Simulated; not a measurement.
# C₂H₅BOSi: single points with varied inputs, part 2 of 2

Gaussian basis; the settings change from run to run.

**7. SPW92/def2-TZVPD**

Options: unrestricted orbitals, high accuracy.

Contents of in.yaml:

```yaml
crystal:
  periodic: [false, false, false]
  atoms:
    - {symbol: O, position_ang: [-1.944351, 0.327083, -1.945793]}
    - {symbol: B, position_ang: [-0.793034, -0.011098, -1.326641]}
    - {symbol: C, position_ang: [0.543970, -0.600088, -1.332915]}
    - {symbol: C, position_ang: [0.112010, -0.090995, -0.147175]}
    - {symbol: Si, position_ang: [0.710787, 0.114591, 1.589073]}
    - {symbol: H, position_ang: [-2.573666, 0.758688, -1.363553]}
    - {symbol: H, position_ang: [1.447694, -1.089121, -1.675219]}
    - {symbol: H, position_ang: [2.064285, -0.473219, 1.773759]}
    - {symbol: H, position_ang: [0.757770, 1.563547, 1.916228]}
    - {symbol: H, position_ang: [-0.242366, -0.550489, 2.515136]}
basis:
  gaussian: {orbitals: def2-TZVPD}
magnetization: {spin_polarized: true, initial_magnetization: 0}
hamiltonian: {xc: {name: SPW92}}
accuracy: high
```

Launch:

```console
$ dft run in.yaml --threads 2 --pin off --events-out ev --progress --plain --max-ram 4352MiB
```

Standard output:

```text
Functional definition: SPW92
  name "SPW92"
  cite "Dirac, Proc. Camb. Phil. Soc. 26, 376 (1930) doi:10.1017/S0305004100016108"
  cite "Slater, Phys. Rev. 81, 385 (1951) doi:10.1103/PhysRev.81.385"
  cite "Perdew & Wang, Phys. Rev. B 45, 13244 (1992) doi:10.1103/PhysRevB.45.13244"
  exchange = slater_x
  correlation = pw_c
3894 factors; integrals over basis functions are off by at most 4.0e-9 eV
mean field evaluation 1: about -12670.5625 eV, gradient 5.6e1 eV
mean field evaluation 2: about -12630.5661 eV, gradient 1.1e2 eV
mean field evaluation 4: about -12683.6111 eV, gradient 1.1e1 eV
mean field evaluation 8: about -12684.1762 eV, gradient 4.0e-1 eV
mean field evaluation 16: about -12684.1769 eV, gradient 1.7e-5 eV
mean field -12684.17690859 eV, -466.1349037466 hartree, gradient 7.0e-8 eV, S^2 0.000000; 0 other end points of the search recorded, 0 dependent functions left out
reference -12684.17691423 eV, -466.1349039541 hartree; 22, 22 occupied and 217, 217 virtual orbitals, 3894 factors
Total energy: -12684.17691423 eV, -466.1349039541 hartree
```

Wall time 22 s (2 threads of Arm Neoverse V2, shared host); peak memory 1.5 GiB.

⟨S²⟩ 0.000.

**8. SVWN5/cc-pVDZ**

Set apart from the defaults: charge -1, multiplicity 2, atoms shaken by 0.08 Å, high accuracy.

Contents of in.yaml:

```yaml
crystal:
  periodic: [false, false, false]
  atoms:
    - {symbol: O, position_ang: [-2.001999, 0.355080, -1.825094]}
    - {symbol: B, position_ang: [-0.795199, -0.052826, -1.339419]}
    - {symbol: C, position_ang: [0.559387, -0.623525, -1.167666]}
    - {symbol: C, position_ang: [0.086683, -0.149395, -0.108132]}
    - {symbol: Si, position_ang: [0.702223, 0.073633, 1.471353]}
    - {symbol: H, position_ang: [-2.503750, 0.798686, -1.393591]}
    - {symbol: H, position_ang: [1.403141, -0.967068, -1.730575]}
    - {symbol: H, position_ang: [2.065739, -0.400520, 1.842070]}
    - {symbol: H, position_ang: [0.750883, 1.497599, 1.848431]}
    - {symbol: H, position_ang: [-0.294688, -0.580492, 2.540253]}
basis:
  gaussian: {orbitals: cc-pVDZ}
total_charge: -1
magnetization: {spin_polarized: true, initial_magnetization: 1}
hamiltonian: {xc: {name: SVWN5}}
accuracy: high
output: {forces: true}
```

Launched as before.

Standard output, cut to the lines that bear on the results:

```text
Functional definition: SVWN5
  name "SVWN5"
  cite "Dirac, Proc. Camb. Phil. Soc. 26, 376 (1930) doi:10.1017/S0305004100016108"
  cite "Slater, Phys. Rev. 81, 385 (1951) doi:10.1103/PhysRev.81.385"
  cite "Vosko, Wilk & Nusair, Can. J. Phys. 58, 1200 (1980) doi:10.1139/p80-159"
[...]
2284 factors; integrals over basis functions are off by at most 3.4e-9 eV
[...]
mean field -12678.44105683 eV, -465.9241150826 hartree, gradient 3.8e-8 eV, S^2 0.751000; 3 other end points of the search recorded, 0 dependent functions left out
[...]
reference -12678.44106047 eV, -465.9241152163 hartree; 23, 22 occupied and 76, 77 virtual orbitals, 2284 factors
Total energy: -12678.44106047 eV, -465.9241152163 hartree
Atom 0 at    -2.001999     0.355080    -1.825094 Å, force     9.974533    -9.132532   -10.148821 eV/Å
Atom 1 at    -0.795199    -0.052826    -1.339419 Å, force     1.061636    -0.649370     0.664069 eV/Å
Atom 2 at     0.559387    -0.623525    -1.167666 Å, force     0.700962    -3.197348   -11.010239 eV/Å
Atom 3 at     0.086683    -0.149395    -0.108132 Å, force    -3.075184     3.525857     7.884423 eV/Å
Atom 4 at     0.702223     0.073633     1.471353 Å, force    -0.797114    -0.378561     1.914076 eV/Å
Atom 5 at    -2.503750     0.798686    -1.393591 Å, force   -10.044562     9.080985     9.521150 eV/Å
Atom 6 at     1.403141    -0.967068    -1.730575 Å, force     1.318793    -0.483980    -0.038001 eV/Å
Atom 7 at     2.065739    -0.400520     1.842070 Å, force     0.687392    -0.368054    -0.094506 eV/Å
Atom 8 at     0.750883     1.497599     1.848431 Å, force    -0.039037     1.235397     0.936028 eV/Å
Atom 9 at    -0.294688    -0.580492     2.540253 Å, force     0.212582     0.367605     0.371820 eV/Å
Dipole moment:    -0.397823     0.232128    -0.330888 e Å
```

Run time: 7 s. Hardware: 2 threads of Arm Neoverse V2, shared host; peak memory 0.33 GiB.

Largest force 16.908 eV/Å, ⟨S²⟩ 0.751.

**9. BHLYP/def2-SVPD**

Options: charge +1, multiplicity 2, a point charge of 1.00 e beside it, D4 dispersion, high accuracy.

Contents of in.yaml:

```yaml
crystal:
  periodic: [false, false, false]
  atoms:
    - {symbol: O, position_ang: [-1.944351, 0.327083, -1.945793]}
    - {symbol: B, position_ang: [-0.793034, -0.011098, -1.326641]}
    - {symbol: C, position_ang: [0.543970, -0.600088, -1.332915]}
    - {symbol: C, position_ang: [0.112010, -0.090995, -0.147175]}
    - {symbol: Si, position_ang: [0.710787, 0.114591, 1.589073]}
    - {symbol: H, position_ang: [-2.573666, 0.758688, -1.363553]}
    - {symbol: H, position_ang: [1.447694, -1.089121, -1.675219]}
    - {symbol: H, position_ang: [2.064285, -0.473219, 1.773759]}
    - {symbol: H, position_ang: [0.757770, 1.563547, 1.916228]}
    - {symbol: H, position_ang: [-0.242366, -0.550489, 2.515136]}
basis:
  gaussian: {orbitals: def2-SVPD, point_charges: [{charge: 1.00, position_ang: [5.380, -0.990, -0.596]}]}
total_charge: 1
magnetization: {spin_polarized: true, initial_magnetization: 1}
hamiltonian: {xc: {name: BHLYP}, dispersion: d4}
accuracy: high
```

Same command.

Standard output:

```text
Functional definition: BHLYP
  name "BHLYP"
  cite "Becke, J. Chem. Phys. 98, 1372 (1993) doi:10.1063/1.464304"
  cite "Becke, Phys. Rev. A 38, 3098 (1988) doi:10.1103/PhysRevA.38.3098"
  cite "Lee, Yang & Parr, Phys. Rev. B 37, 785 (1988) doi:10.1103/PhysRevB.37.785"
  parameter a = 0.5
  exchange = (1 - a)*b88_x + a*exact_x
  correlation = lyp_c
2936 factors; integrals over basis functions are off by at most 3.6e-9 eV
mean field evaluation 1: about -12720.8002 eV, gradient 5.1e1 eV
mean field evaluation 2: about -12705.6762 eV, gradient 7.6e1 eV
mean field evaluation 4: about -12733.9983 eV, gradient 6.9e0 eV
mean field evaluation 8: about -12734.9108 eV, gradient 1.7e0 eV
mean field evaluation 16: about -12735.3694 eV, gradient 6.1e-1 eV
mean field -12735.37319451 eV, -468.0163325523 hartree, gradient 2.6e-8 eV, S^2 0.755138; 2 other end points of the search recorded, 0 dependent functions left out
reference -12735.37322923 eV, -468.0163338284 hartree; 22, 21 occupied and 125, 126 virtual orbitals, 2936 factors
Total energy: -12735.58688708 eV, -468.0241856095 hartree
```

Run time: 21 s. Hardware: 2 threads of Arm Neoverse V2, shared host; peak memory 0.87 GiB.

⟨S²⟩ 0.755.

**10. SVWN5/6-31G**

Options: atoms shaken by 0.08 Å, a point charge of -1.00 e beside it, relativity set to scalar.

Contents of in.yaml:

```yaml
crystal:
  periodic: [false, false, false]
  atoms:
    - {symbol: O, position_ang: [-1.928952, 0.397486, -1.844610]}
    - {symbol: B, position_ang: [-0.741133, -0.063012, -1.352451]}
    - {symbol: C, position_ang: [0.504823, -0.607674, -1.301452]}
    - {symbol: C, position_ang: [-0.006226, -0.261038, -0.252198]}
    - {symbol: Si, position_ang: [0.819238, 0.176294, 1.614319]}
    - {symbol: H, position_ang: [-2.587121, 0.951599, -1.452044]}
    - {symbol: H, position_ang: [1.454493, -1.098016, -1.767090]}
    - {symbol: H, position_ang: [1.951378, -0.442975, 1.901139]}
    - {symbol: H, position_ang: [0.662977, 1.648934, 1.889338]}
    - {symbol: H, position_ang: [-0.325276, -0.661183, 2.434595]}
basis:
  gaussian: {orbitals: 6-31G, point_charges: [{charge: -1.00, position_ang: [4.700, 0.684, 0.084]}]}
hamiltonian: {xc: {name: SVWN5}, pseudopotentials: {relativity: scalar}}
output: {forces: true}
```

Same command.

Standard output, cut to the lines that bear on the results:

```text
Functional definition: SVWN5
  name "SVWN5"
  cite "Dirac, Proc. Camb. Phil. Soc. 26, 376 (1930) doi:10.1017/S0305004100016108"
  cite "Slater, Phys. Rev. 81, 385 (1951) doi:10.1103/PhysRev.81.385"
  cite "Vosko, Wilk & Nusair, Can. J. Phys. 58, 1200 (1980) doi:10.1139/p80-159"
[...]
758 factors; integrals over basis functions are off by at most 2.1e-4 eV
[...]
mean field -12693.58302111 eV, -466.4805720063 hartree, gradient 2.4e-5 eV, S^2 0.000000; 0 other end points of the search recorded, 0 dependent functions left out
[...]
reference -12693.58305470 eV, -466.4805732408 hartree; 22, 22 occupied and 37, 37 virtual orbitals, 758 factors
Total energy: -12693.58305470 eV, -466.4805732408 hartree
Relativity: scalar
Atom 0 at    -1.928952     0.397486    -1.844610 Å, force     1.266332    -1.124483    -2.069450 eV/Å
Atom 1 at    -0.741133    -0.063012    -1.352451 Å, force    -8.846204     3.135764    -4.212235 eV/Å
Atom 2 at     0.504823    -0.607674    -1.301452 Å, force     9.697222    -6.482735   -11.029953 eV/Å
Atom 3 at    -0.006226    -0.261038    -0.252198 Å, force     1.417935     3.569904    16.545567 eV/Å
Atom 4 at     0.819238     0.176294     1.614319 Å, force    -6.405506     0.102378    -2.116223 eV/Å
Atom 5 at    -2.587121     0.951599    -1.452044 Å, force    -0.706979     0.741739     1.183301 eV/Å
Atom 6 at     1.454493    -1.098016    -1.767090 Å, force    -1.414258     1.040278     1.060910 eV/Å
Atom 7 at     1.951378    -0.442975     1.901139 Å, force     4.162462    -1.880217     0.802520 eV/Å
Atom 8 at     0.662977     1.648934     1.889338 Å, force     0.077745     0.012189     0.025371 eV/Å
Atom 9 at    -0.325276    -0.661183     2.434595 Å, force     0.902857     0.914412    -0.238718 eV/Å
Dipole moment:     0.469288     0.235039     0.266721 e Å
```

Run time: 1 s. Hardware: 2 threads of Arm Neoverse V2, shared host.

Largest force 16.986 eV/Å, dipole 2.83 D.

**11. All runs side by side**

```csv
level,charge,multiplicity,geometry,functions,energy (eV),time
revPBE0/def2-TZVP,0,1,relaxed,191,-12754.912,4.9 s
wB97X/def2-SVPD,0,1,relaxed,147,-12748.898,36 s
B3LYP5/aug-pcseg-2,0,3,relaxed,349,-12750.573,56 s
SVWN5/def2-mTZVP,0,1,shaken,118,-12683.750,1.3 s
B2GP-PLYP/STO-3G,0,1,relaxed,34,-12587.522,1.1 s
SPW92/def2-TZVPD,0,1,relaxed,239,-12684.177,22 s
SVWN5/cc-pVDZ,-1,2,shaken,99,-12678.441,7 s
BHLYP/def2-SVPD,1,2,"relaxed, point charge",147,-12735.587,21 s
SVWN5/6-31G,0,1,"shaken, point charge",59,-12693.583,1 s
```

**12. Results**

The summary covers parts 1 to 2.

| quantity | value |
| --- | --- |
| runs | 9 |
| quickest | SVWN5/6-31G, 1 s |
| slowest | B3LYP5/aug-pcseg-2, 56 s |
| spread of total energies, same state and geometry | 167.4 eV |
| dipole, same state and geometry | 1.03 to 1.12 D |

In words: B3LYP5/aug-pcseg-2 took 56 times as long as SVWN5/6-31G. The jobs differ in tasks and options as well as level. The totals spread over 167 eV; they can't be compared across methods or bases. At the PBE0-D4/def2-TZVP geometry and in the same state, runs without warnings or point charges leave forces up to 0.28 eV/Å (wB97X/def2-SVPD), against 2.5 eV/Å where the atoms were moved.
